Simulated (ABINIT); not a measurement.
Wanted: the native input for an ABINIT 10.8.3 (patched build) run.

| Property | Result |
| --- | --- |
| Task | single point |
| Functional | PBE |
| Potentials or basis | JTH PAW PBE v2.0 |
| Cutoff | 1116 eV |
| k mesh | 10 × 10 × 8 |
| Occupations | fermi-dirac, width 0.05 eV |
| Spin | collinear spin, ferromagnetic start |
| Starting moments | [1.0, 1.0] μB |
| Fine-grid cutoff | 1714.32 eV |

The system is TiNi.

```
Ni Ti
1.0
     2.73580    0.00000    0.00000
     0.00000    2.73580    0.00000
     0.00000    0.00000    3.58141
Ni Ti
1 1
Direct
  0.00542 0.00515 0.00068
  0.50871 0.48873 0.48423
```

The cell comes from a database or a generator and needn't be the stable form of this composition.

The cell isn't the ideal one: atoms moved at random, drawn with an rms of 0.05 Å.

The input as run:

run.abi

```
# Pseudopotentials
pp_dirpath "./"
pseudos "Ni.GGA_PBE-JTH.xml, Ti.GGA_PBE-JTH.xml"

# Structure
acell 3*1.0 Angstrom
rprim
     2.7358030000     0.0000000000     0.0000000000
     0.0000000000     2.7358030000     0.0000000000
     0.0000000000     0.0000000000     3.5814100000
ntypat 2
znucl 28 22
natom 2
typat 1 2
xred
     0.0054160000     0.0051500000     0.0006780000
     0.5087070000     0.4887320000     0.4842280000
chkprim 0
chksymtnons 0
tolsym 1.0e-6

# Plane-wave basis
ecut 41.0
pawecutdg 63.0
pawxcdev 0

# k points
kptopt 1
ngkpt 10 10 8
nshiftk 1
shiftk 0.0 0.0 0.0

# Exchange and correlation
ixc 11

# Bands and occupations
nband 20
occopt 3
tsmear 0.05 eV

# Spin
nsppol 2
spinat
     0.0000000000     0.0000000000     1.0000000000
     0.0000000000     0.0000000000     1.0000000000

# SCF cycle
nstep 100
tolvrs 1.0e-9

# Output
iomode 3
prtwf 0
prtden 0
prteig 0
prtebands 0
```

Potentials or basis: JTH PAW PBE v2.0.

Launch:

```sh
$ mpirun --bind-to none -np 4 abinit run.abi > log 2>&1
```

Results of the run:

The pressure is 1.2 GPa and the largest force is 0.329 eV/Å. The band gap on the k mesh is none (metal or under the smearing width), the net moment is 0.00 μB per cell and the valence electrons inside the program's atomic spheres are Ni 15.85; Ti 10.24.

Caveat: small starting moments can end in a higher magnetic state in this program.

Run time: 6.6 min on 4 MPI ranks on Intel(R) Xeon(R) 6975P-C (Granite Rapids), with other jobs on the host, peak memory 1.6 GiB a rank.
